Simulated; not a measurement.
**Molecular dynamics of YSi2Rh3**

The input (input.yaml):

```yaml
accuracy: low
crystal:
  lattice:
    - [5.561658, 0.0, 0.0]
    - [-2.780829, 4.816537, 0.0]
    - [0.0, 0.0, 7.325652]
  atoms:
    - { symbol: "Y", position: [0.0, 0.0, 0.0] }
    - { symbol: Si, position: [0.6666667, 0.3333333, 0.0] }
    - { symbol: Si, position: [0.3333333, 0.6666667, 0.0] }
    - { symbol: Rh, position: [0.0, 0.5, 0.25] }
    - { symbol: Rh, position: [0.5, 0.5, 0.25] }
    - { symbol: Rh, position: [0.5, 0.0, 0.25] }
    - { symbol: "Y", position: [0.0, 0.0, 0.5] }
    - { symbol: Si, position: [0.6666667, 0.3333333, 0.5] }
    - { symbol: Si, position: [0.3333333, 0.6666667, 0.5] }
    - { symbol: Rh, position: [0.0, 0.5, 0.75] }
    - { symbol: Rh, position: [0.5, 0.5, 0.75] }
    - { symbol: Rh, position: [0.5, 0.0, 0.75] }
basis:
  ecutwfc: 420.0
kpoints:
  mp_grid: { grid: [4, 4, 2] }
hamiltonian:
  xc: pbe
scf:
  occupations: { method: fermi_dirac, width: 0.36 }
  lower_state_search: "off"
md:
  timestep: 1.5
  n_steps: 50
  ensemble: nvt_nose_hoover
  temperature: 4200.0
  initial_velocities: maxwell_boltzmann
  seed: 788413
  nose_hoover: { tau: 100.0, chain_length: 1 }
```

Run as:

```bash
$ dft run input.yaml --threads 2 --pin off --max-ram 5120MiB --backend cpu --events-out ev --progress --plain --runs-dir out
```

It starts from a structure without forces on its atoms.

Output, in part (step lines):

```
md step     0: t =     0.00 fs  T =  4200.0 K  F+E_penalty+E_count = -48671.32791333 eV  E_kin = 5.971812 eV  conserved = -48665.35610138 eV  (8 SCF iters)
md step     1: t =     1.50 fs  T =  4176.4 K  F+E_penalty+E_count = -48671.29429008 eV  E_kin = 5.938280 eV  conserved = -48665.35601203 eV  (8 SCF iters)
md step     2: t =     3.00 fs  T =  4106.6 K  F+E_penalty+E_count = -48671.19478086 eV  E_kin = 5.839016 eV  conserved = -48665.35578675 eV  (8 SCF iters)
md step     3: t =     4.50 fs  T =  3993.3 K  F+E_penalty+E_count = -48671.03321646 eV  E_kin = 5.677897 eV  conserved = -48665.35542272 eV  (8 SCF iters)
md step     4: t =     6.00 fs  T =  3840.9 K  F+E_penalty+E_count = -48670.81584178 eV  E_kin = 5.461235 eV  conserved = -48665.35491310 eV  (8 SCF iters)
md step     5: t =     7.50 fs  T =  3655.7 K  F+E_penalty+E_count = -48670.55136990 eV  E_kin = 5.197825 eV  conserved = -48665.35425290 eV  (5 SCF iters)
md step     6: t =     9.00 fs  T =  3445.4 K  F+E_penalty+E_count = -48670.25099984 eV  E_kin = 4.898939 eV  conserved = -48665.35344403 eV  (4 SCF iters)
md step     7: t =    10.50 fs  T =  3219.9 K  F+E_penalty+E_count = -48669.92829668 eV  E_kin = 4.578193 eV  conserved = -48665.35250408 eV  (4 SCF iters)
md step     8: t =    12.00 fs  T =  2989.8 K  F+E_penalty+E_count = -48669.59880738 eV  E_kin = 4.251139 eV  conserved = -48665.35147825 eV  (3 SCF iters)
md step     9: t =    13.50 fs  T =  2767.1 K  F+E_penalty+E_count = -48669.27929297 eV  E_kin = 3.934498 eV  conserved = -48665.35044069 eV  (4 SCF iters)
md step    10: t =    15.00 fs  T =  2563.5 K  F+E_penalty+E_count = -48668.98651643 eV  E_kin = 3.644950 eV  conserved = -48665.34949275 eV  (8 SCF iters)
md step    11: t =    16.50 fs  T =  2389.5 K  F+E_penalty+E_count = -48668.73564694 eV  E_kin = 3.397555 eV  conserved = -48665.34875257 eV  (4 SCF iters)
md step    12: t =    18.00 fs  T =  2253.4 K  F+E_penalty+E_count = -48668.53849896 eV  E_kin = 3.204037 eV  conserved = -48665.34832492 eV  (3 SCF iters)
md step    13: t =    19.50 fs  T =  2160.0 K  F+E_penalty+E_count = -48668.40197008 eV  E_kin = 3.071257 eV  conserved = -48665.34827340 eV  (4 SCF iters)
md step    14: t =    21.00 fs  T =  2110.1 K  F+E_penalty+E_count = -48668.32708647 eV  E_kin = 3.000287 eV  conserved = -48665.34860102 eV  (3 SCF iters)
md step    15: t =    22.50 fs  T =  2100.3 K  F+E_penalty+E_count = -48668.30895835 eV  E_kin = 2.986367 eV  conserved = -48665.34924435 eV  (4 SCF iters)
md step    16: t =    24.00 fs  T =  2123.9 K  F+E_penalty+E_count = -48668.33771376 eV  E_kin = 3.019821 eV  conserved = -48665.35008878 eV  (4 SCF iters)
md step    17: t =    25.50 fs  T =  2171.6 K  F+E_penalty+E_count = -48668.40020098 eV  E_kin = 3.087716 eV  conserved = -48665.35099674 eV  (3 SCF iters)
md step    18: t =    27.00 fs  T =  2233.6 K  F+E_penalty+E_count = -48668.48205523 eV  E_kin = 3.175887 eV  conserved = -48665.35183824 eV  (3 SCF iters)
md step    19: t =    28.50 fs  T =  2300.4 K  F+E_penalty+E_count = -48668.56967655 eV  E_kin = 3.270878 eV  conserved = -48665.35251397 eV  (3 SCF iters)
md step    20: t =    30.00 fs  T =  2364.1 K  F+E_penalty+E_count = -48668.65176107 eV  E_kin = 3.361460 eV  conserved = -48665.35296895 eV  (8 SCF iters)
md step    21: t =    31.50 fs  T =  2419.0 K  F+E_penalty+E_count = -48668.72019950 eV  E_kin = 3.439524 eV  conserved = -48665.35319215 eV  (4 SCF iters)
md step    22: t =    33.00 fs  T =  2461.8 K  F+E_penalty+E_count = -48668.77032774 eV  E_kin = 3.500349 eV  conserved = -48665.35320776 eV  (3 SCF iters)
md step    23: t =    34.50 fs  T =  2491.3 K  F+E_penalty+E_count = -48668.80063927 eV  E_kin = 3.542330 eV  conserved = -48665.35306477 eV  (4 SCF iters)
md step    24: t =    36.00 fs  T =  2508.2 K  F+E_penalty+E_count = -48668.81213290 eV  E_kin = 3.566353 eV  conserved = -48665.35282161 eV  (3 SCF iters)
md step    25: t =    37.50 fs  T =  2514.3 K  F+E_penalty+E_count = -48668.80747888 eV  E_kin = 3.574974 eV  conserved = -48665.35253610 eV  (4 SCF iters)
md step    26: t =    39.00 fs  T =  2511.9 K  F+E_penalty+E_count = -48668.79017015 eV  E_kin = 3.571588 eV  conserved = -48665.35225737 eV  (3 SCF iters)
md step    27: t =    40.50 fs  T =  2503.6 K  F+E_penalty+E_count = -48668.76378474 eV  E_kin = 3.559701 eV  conserved = -48665.35202019 eV  (3 SCF iters)
md step    28: t =    42.00 fs  T =  2491.4 K  F+E_penalty+E_count = -48668.73144257 eV  E_kin = 3.542382 eV  conserved = -48665.35184425 eV  (3 SCF iters)
md step    29: t =    43.50 fs  T =  2477.0 K  F+E_penalty+E_count = -48668.69549091 eV  E_kin = 3.521956 eV  conserved = -48665.35173331 eV  (3 SCF iters)
md step    30: t =    45.00 fs  T =  2461.5 K  F+E_penalty+E_count = -48668.65740911 eV  E_kin = 3.499899 eV  conserved = -48665.35167957 eV  (8 SCF iters)
md step    31: t =    46.50 fs  T =  2445.3 K  F+E_penalty+E_count = -48668.61789047 eV  E_kin = 3.476910 eV  conserved = -48665.35166840 eV  (4 SCF iters)
md step    32: t =    48.00 fs  T =  2428.6 K  F+E_penalty+E_count = -48668.57703773 eV  E_kin = 3.453102 eV  conserved = -48665.35168161 eV  (3 SCF iters)
md step    33: t =    49.50 fs  T =  2411.1 K  F+E_penalty+E_count = -48668.53460542 eV  E_kin = 3.428241 eV  conserved = -48665.35170263 eV  (4 SCF iters)
md step    34: t =    51.00 fs  T =  2392.6 K  F+E_penalty+E_count = -48668.49023071 eV  E_kin = 3.401965 eV  conserved = -48665.35171922 eV  (3 SCF iters)
md step    35: t =    52.50 fs  T =  2372.9 K  F+E_penalty+E_count = -48668.44361210 eV  E_kin = 3.373970 eV  conserved = -48665.35172411 eV  (4 SCF iters)
md step    36: t =    54.00 fs  T =  2351.9 K  F+E_penalty+E_count = -48668.39461774 eV  E_kin = 3.344111 eV  conserved = -48665.35171483 eV  (4 SCF iters)
md step    37: t =    55.50 fs  T =  2329.7 K  F+E_penalty+E_count = -48668.34332323 eV  E_kin = 3.312449 eV  conserved = -48665.35169245 eV  (3 SCF iters)
md step    38: t =    57.00 fs  T =  2306.3 K  F+E_penalty+E_count = -48668.28999525 eV  E_kin = 3.279233 eV  conserved = -48665.35166022 eV  (3 SCF iters)
md step    39: t =    58.50 fs  T =  2282.1 K  F+E_penalty+E_count = -48668.23504572 eV  E_kin = 3.244858 eV  conserved = -48665.35162114 eV  (3 SCF iters)
md step    40: t =    60.00 fs  T =  2257.5 K  F+E_penalty+E_count = -48668.17898396 eV  E_kin = 3.209821 eV  conserved = -48665.35157647 eV  (8 SCF iters)
md step    41: t =    61.50 fs  T =  2232.8 K  F+E_penalty+E_count = -48668.12239008 eV  E_kin = 3.174694 eV  conserved = -48665.35152557 eV  (4 SCF iters)
md step    42: t =    63.00 fs  T =  2208.5 K  F+E_penalty+E_count = -48668.06592327 eV  E_kin = 3.140137 eV  conserved = -48665.35146487 eV  (3 SCF iters)
md step    43: t =    64.50 fs  T =  2185.1 K  F+E_penalty+E_count = -48668.01036508 eV  E_kin = 3.106934 eV  conserved = -48665.35138910 eV  (3 SCF iters)
md step    44: t =    66.00 fs  T =  2163.4 K  F+E_penalty+E_count = -48667.95668238 eV  E_kin = 3.076066 eV  conserved = -48665.35129404 eV  (4 SCF iters)
md step    45: t =    67.50 fs  T =  2144.2 K  F+E_penalty+E_count = -48667.90608068 eV  E_kin = 3.048753 eV  conserved = -48665.35117841 eV  (4 SCF iters)
md step    46: t =    69.00 fs  T =  2128.5 K  F+E_penalty+E_count = -48667.86000810 eV  E_kin = 3.026467 eV  conserved = -48665.35104695 eV  (3 SCF iters)
md step    47: t =    70.50 fs  T =  2117.5 K  F+E_penalty+E_count = -48667.82007317 eV  E_kin = 3.010844 eV  conserved = -48665.35091207 eV  (4 SCF iters)
md step    48: t =    72.00 fs  T =  2112.4 K  F+E_penalty+E_count = -48667.78785501 eV  E_kin = 3.003500 eV  conserved = -48665.35079406 eV  (3 SCF iters)
md step    49: t =    73.50 fs  T =  2114.0 K  F+E_penalty+E_count = -48667.76461727 eV  E_kin = 3.005746 eV  conserved = -48665.35071665 eV  (4 SCF iters)
md step    50: t =    75.00 fs  T =  2122.8 K  F+E_penalty+E_count = -48667.75097491 eV  E_kin = 3.018263 eV  conserved = -48665.35070039 eV  (8 SCF iters)
```

All steps were run. The conserved energy stayed within 0.66 meV per atom of its start (net change 0.45 meV per atom), so the integration is sound. The mean temperature of the second half is 45 % below the set value. A run of 0.075 ps of so small a system gives no equilibrium averages. Limits of this set-up: coarse k mesh, low accuracy level.

Mean squared displacements from the first frame to the last, about the centre of mass: Y 0.18 Å², Si 0.14 Å², Rh 0.24 Å².

Last frame:

```xyz
12
Lattice="5.5617 0.0000 0.0000 -2.7808 4.8165 0.0000 0.0000 0.0000 7.3257" Properties=species:S:1:pos:R:3
Y 0.046 0.046 -0.141
Si 2.987 1.658 -0.044
Si -0.395 3.139 -0.165
Rh -1.508 2.450 2.475
Rh 1.308 2.826 1.573
Rh 2.646 0.148 1.384
Y 0.434 -0.292 3.896
Si 2.580 1.455 3.587
Si 0.480 3.284 3.648
Rh -1.369 2.216 5.070
Rh 1.284 2.388 5.991
Rh 2.762 -0.157 5.487
```

Run time: 14 min on 2 threads of AMD EPYC 7R43 64-Core Processor (Zen 3) (shared host), peak memory 0.95 GiB.
